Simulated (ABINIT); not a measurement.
Input of an ABINIT 10.8.3 (patched build) run:

Contents of run.abi:

```
ndtset 7
getwfk -1
scalecart1 3*0.9795861087
scalecart2 3*0.9864848297
scalecart3 3*0.9932883884
scalecart4 3*1.0000000000
scalecart5 3*1.0066227096
scalecart6 3*1.0131594038
scalecart7 3*1.0196128224

pp_dirpath "./"
pseudos "Sn.LDA_PW-JTH.xml, Se.LDA_PW-JTH.xml"

acell 5.2794543898 5.2794543898 5.2794543898 Angstrom
rprim
     0.0000000000     0.7071067812     0.7071067812
     0.7071067812     0.0000000000     0.7071067812
     0.7071067812     0.7071067812     0.0000000000
ntypat 2
znucl 50 34
natom 4
typat 1 1 1 2
xred
     0.5000000000     0.5000000000     0.5000000000
     0.7500000000     0.7500000000     0.7500000000
     0.2500000000     0.2500000000     0.2500000000
     0.0000000000     0.0000000000     0.0000000000

ecut 22.0
pawecutdg 44.0

kptopt 1
ngkpt 6 6 6
nshiftk 1
shiftk 0.0 0.0 0.0

ixc 7

nband 29
occopt 3
tsmear 0.00183747

nstep 100
tolvrs 1.0e-9

iomode 3
prtwf 1
prtden 0
prteig 0
prtebands 0
prtvol 2
```

Potentials or basis: JTH PAW LDA v2.0.

Launch:

```console
$ abinit run.abi > log 2>&1
```

(1) What does it give for the equilibrium volume?

(2) What does it give for the bulk modulus?

Results:

(1) 23.88 Å³/atom (rough: see the caveat).

(2) 64 GPa (rough).

Caveat: pressures at fixed basis lie under the slope of the energies; the minimum lies near or beyond the end of the volumes run.

Run time: the LDA equation of state behind this (4 atoms in its input) needed 5.9 min (wall time) on one thread of Arm Neoverse V2. The host was shared with other jobs, which can slow a run.
